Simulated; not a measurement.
# The La-Pb system: small convex hull

Aim: a small convex hull, for the La-Pb system, run from a script.

Computed with an electronic-structure code through its Python package. Level of theory: DFT r2SCAN, plane waves, PAW.

**The experiment to reproduce.**

“In situ and real-time monitoring of structure formation during non-reactive sputter deposition of lanthanum and reactive sputter deposition of lanthanum nitride”, 2018, pmc:6068614 quotes, for a bulk crystal of La: lattice constant a 3.772 Å.

How close the calculation comes is told below.

## Step 1: The structure

LaPb3 Pm-3m: Symmetry: Pm-3m, No. 221, cubic system. Conventional cell: a = 4.893 Å, b = 4.893 Å, c = 4.893 Å, α = 90.00°, β = 90.00°, γ = 90.00°. La (site symmetry m-3m) is surrounded by 12 Pb at 3.46 Å. Pb (site symmetry 4/mmm) has 4 La at 3.46 Å and 8 Pb at 3.46 Å as nearest neighbours.

La3Pb Pm-3m: Symmetry: Pm-3m, No. 221, cubic system. Conventional cell: a = 5.073 Å, b = 5.073 Å, c = 5.073 Å, α = 90.00°, β = 90.00°, γ = 90.00°. Around La (site symmetry 4/mmm) lie 8 La at 3.59 Å and 4 Pb at 3.59 Å. Around Pb (site symmetry m-3m) lie 12 La at 3.59 Å.

La P6_3/mmc: It takes space group P6_3/mmc (No. 194, hexagonal). Conventional cell: a = 3.770 Å, b = 3.770 Å, c = 12.159 Å, α = 90.00°, β = 90.00°, γ = 120.00°. La (site symmetry -3m) is surrounded by 12 La at 3.74 to 3.77 Å. Around La (site symmetry -6m2) lie 12 La at 3.74 to 3.77 Å.

Pb Fm-3m: The structure is cubic, space group Fm-3m (No. 225). The conventional cell has a = 4.950 Å, b = 4.950 Å, c = 4.950 Å, α = 90.00°, β = 90.00°, γ = 90.00°. Around Pb (site symmetry m-3m) lie 12 Pb at 3.50 Å.

No structure file is read: the coordinates are typed or built in the script.

## Step 2: The script

Input file hull.py:

```python
"""Convex hull of a few La-Pb phases, after relaxing cells and atoms."""

from collections import Counter
import csv
import warnings

import dft as az
import numpy as np

FUNCTIONAL = "r2scan"
KSPACING = 0.33
SMEARING = "fermi_dirac"
SMEARING_WIDTH = 0.05

PHASES = {
    "LaPb3 Pm-3m": (
        [[4.893, 0.0, 0.0], [0.0, 4.893, 0.0], [0.0, 0.0, 4.893]],
        [
            ("La", [0.0, 0.0, 0.0]),
            ("Pb", [0.0, 0.5, 0.5]),
            ("Pb", [0.5, 0.0, 0.5]),
            ("Pb", [0.5, 0.5, 0.0]),
        ],
    ),
    "La3Pb Pm-3m": (
        [[5.07332315, 0.0, 0.0], [0.0, 5.07332315, 0.0], [0.0, 0.0, 5.07332315]],
        [
            ("La", [0.5, 0.5, 0.0]),
            ("La", [0.5, 0.0, 0.5]),
            ("La", [0.0, 0.5, 0.5]),
            ("Pb", [0.0, 0.0, 0.0]),
        ],
    ),
    "La": (
        [[3.77, 0.0, 0.0], [-1.885, 3.26491577, 0.0], [0.0, 0.0, 12.159]],
        [
            ("La", [0.0, 0.0, 0.0]),
            ("La", [0.0, 0.0, 0.5]),
            ("La", [1 / 3, 2 / 3, 0.75]),
            ("La", [2 / 3, 1 / 3, 0.25]),
        ],
    ),
    "Pb": (
        [[0.0, 2.47502, 2.47502], [2.47502, 0.0, 2.47502], [2.47502, 2.47502, 0.0]],
        [
            ("Pb", [0.0, 0.0, 0.0]),
        ],
    ),
}


def build(vectors, sites):
    crystal = az.Crystal(lattice=az.Lattice.of(vectors))
    for symbol, position in sites:
        crystal = crystal.atom(symbol, position)
    return crystal


def solve(name, crystal):
    calc = crystal.calculation()
    calc = calc.functional(FUNCTIONAL)
    calc = calc.basis(24 * az.Ha).kpoints(spacing=KSPACING)
    calc = calc.occupations(SMEARING, width=SMEARING_WIDTH)
    calc = calc.relax(force_tolerance=0.03, cell=True)
    return calc.run(threads=1, backend="cpu")


def counts(outcome):
    return Counter(site.symbol for site in outcome.lattice.sites)

def formation_energy(outcome, mu):
    n = counts(outcome)
    return (outcome.report["energy_sigma0_ev"] - sum(k * mu[element] for element, k in n.items())) / sum(n.values())


def main() -> None:
    warnings.simplefilter("ignore", az.DeckWarning)

    phases = {name: build(*cell) for name, cell in PHASES.items()}

    done = {name: solve(name, crystal) for name, crystal in phases.items()}

    # chemical potentials of the elements at zero temperature
    references = {"La": "La", "Pb": "Pb"}
    mu = {element: done[name].report["energy_sigma0_ev"] / len(done[name].lattice.sites) for element, name in references.items()}
    points = sorted((counts(o)["Pb"] / len(o.lattice.sites), formation_energy(o, mu), name) for name, o in done.items())

    # lower hull by a monotone chain
    hull = []
    for x, e, _ in points:
        while len(hull) > 1 and (hull[-1][0] - hull[-2][0]) * (e - hull[-2][1]) - (hull[-1][1] - hull[-2][1]) * (x - hull[-2][0]) <= 0:
            hull.pop()
        hull.append((x, e))
    rows = [(name, x, e, e - np.interp(x, *zip(*hull))) for x, e, name in points]
    with open("hull.csv", "w", newline="") as handle:
        writer = csv.writer(handle)
        writer.writerow(["phase", "x(Pb)", "E_form (eV/atom)", "above hull (eV/atom)"])
        writer.writerows([round(v, 4) if isinstance(v, float) else v for v in row] for row in rows)
    print(open("hull.csv").read())
    print("on the hull of these phases:", ", ".join(row[0] for row in rows if row[3] < 1e-6))


if __name__ == "__main__":
    main()
```

## Step 3: The input behind the calls

The engine receives this input (first run):

```yaml
crystal:
  lattice:
    - [4.893, 0.0, 0.0]
    - [0.0, 4.893, 0.0]
    - [0.0, 0.0, 4.893]
  atoms:
    - { symbol: La, position: [0.0, 0.0, 0.0] }
    - { symbol: Pb, position: [0.0, 0.5, 0.5] }
    - { symbol: Pb, position: [0.5, 0.0, 0.5] }
    - { symbol: Pb, position: [0.5, 0.5, 0.0] }
basis:
  ecutwfc: 653.073269903712
kpoints:
  mp_grid:
    kspacing: 0.33
hamiltonian:
  xc: r2scan
scf:
  occupations:
    method: fermi_dirac
    width: 0.05
relax:
  f_tol: 0.03
  cell: {}
```

## Step 4: Launch

Run with:

```bash
python hull.py
```

What it wrote:

```text
phase,x(Pb),E_form (eV/atom),above hull (eV/atom)
La,0.0,0.0,0.0
La3Pb Pm-3m,0.25,-0.4659,0.0
LaPb3 Pm-3m,0.75,-0.5072,0.0
Pb,1.0,0.0,0.0

on the hull of these phases: La, La3Pb Pm-3m, LaPb3 Pm-3m, Pb
```

It took 2.1 min on 1 thread of Arm Neoverse V2, shared host; peak memory 1 GiB.

Lines on the test bed's own set-up are left out of the output.

## Step 5: What each run gave

From the records of these 4 runs:

| run | system | space group at the end | energy (eV/atom) | from the elements (meV/atom) | final volume (Å³/atom) | pressure (GPa) | SCF cycles in all | CPU time (s) |
| --- | --- | --- | --- | --- | --- | --- | --- | --- |
| 1 | LaPb3 (4 atoms) | Pm-3m | -10507.3298 | -507.2 | 30.58 | 0.00 | 33 | 44 |
| 2 | La3Pb (4 atoms) | Pm-3m | -7679.1987 | -465.9 | 32.50 | 0.03 | 19 | 28 |
| 3 | La (4 atoms) | P6_3/mmc | -6264.6880 | 0.0 | 37.47 | 0.01 | 24 | 48 |
| 4 | Pb (1 atom) | Fm-3m | -11920.8676 | 0.0 | 31.48 | -0.01 | 18 | 5.8 |

Energies are extrapolated to zero smearing width, as in the script. Totals carry meaning only in balanced differences at one level of theory.

## Step 6: Path of the relaxation of run 1

Relaxation path:

```
step  E - E(step 1) (eV/cell)  largest force component (eV/Å)  pressure (GPa)  volume (Å³)
   1                   0.0000                          0.0000            2.43       117.15
   2                  -0.0301                          0.0000           -0.97       124.79
   3                  -0.0377                          0.0000           -0.07       122.51
   4                  -0.0377                          0.0000            0.00       122.33
   5                  -0.0379                          0.0000            0.00       122.33
```

Step 1 is the start. Step 5 repeats the geometry before it on a plane-wave basis chosen anew for that cell, so its energy need not be comparable with the rows above.

|  | before | after | change |
| --- | --- | --- | --- |
| a (Å) | 4.893 | 4.964 | +1.5 % |
| b (Å) | 4.893 | 4.964 | +1.5 % |
| c (Å) | 4.893 | 4.964 | +1.5 % |
| volume (Å³/atom) | 29.29 | 30.58 | +4.4 % |
| shortest distance (Å) | 3.460 | 3.510 | +1.5 % |
| space group (0.01 Å) | Pm-3m | Pm-3m | same |

Forces and stress were held to the start's 48 operations: a distortion of lower symmetry was not tested.

## Step 7: How the relaxation of run 3 went

The steps of the relaxation:

```csv
step,E - E(step 1) (eV/cell),largest force component (eV/Å),pressure (GPa),volume (Å³)
1,0.0000,0.0000,0.06,149.66
2,-0.0008,0.0000,0.01,149.92
3,-0.0010,0.0000,0.01,149.90
4,-0.0010,0.0000,0.01,149.90
```

Step 1 is the start. Step 4 repeats the geometry before it on a plane-wave basis chosen anew for that cell, so its energy need not be comparable with the rows above.

|  | before | after | change |
| --- | --- | --- | --- |
| a (Å) | 3.770 | 3.783 | +0.4 % |
| b (Å) | 3.770 | 3.783 | +0.4 % |
| c (Å) | 12.159 | 12.092 | -0.6 % |
| volume (Å³/atom) | 37.42 | 37.47 | +0.2 % |
| shortest distance (Å) | 3.739 | 3.730 | -0.2 % |
| space group (0.01 Å) | P6_3/mmc | P6_3/mmc | same |

Forces and stress were held to the start's 24 operations: a distortion of lower symmetry was not tested.

## Step 8: What came out

| quantity | value |
| --- | --- |
| on the hull of these phases | La, La3Pb Pm-3m, LaPb3 Pm-3m, Pb |
| runs compared | 4 |
| energy of LaPb3 (run 1) from the elements | -507 meV/atom |
| energy of La3Pb (run 2) from the elements | -466 meV/atom |

In words: Among these few phases the hull runs through La, La3Pb Pm-3m, LaPb3 Pm-3m, Pb; other phases, not tried, may lie lower. LaPb3 lies 507 meV/atom below its elements, the most of the cells tried. The dearest, run 3 (La (4 atoms)), took some 8.4 times as long as run 4 (Pb (1 atom)). In run 1, the volume grew by 4.4 % over 3 moves, and the space group stayed Pm-3m. Against the measured lattice constant a of La, 3.772 Å (quoted in “In situ and real-time monitoring of structure formation during non-reactive sputter deposition of lanthanum and reactive sputter deposition of lanthanum nitride”, 2018, pmc:6068614), the calculated 3.783 Å is off by +0.3 %. That is the cell relaxed with r2SCAN, without thermal expansion or zero-point motion. In run 3, the volume grew by 0.2 % over 2 moves, and the space group stayed P6_3/mmc. For the metals among these cells the mesh is coarse, so their volumes and pressures are rough. Spin-orbit coupling, which matters for elements this heavy, is left out. Differences under about 40 meV an atom lie within the error of mesh and functional, so such verdicts may flip; only the cells listed enter the hull.
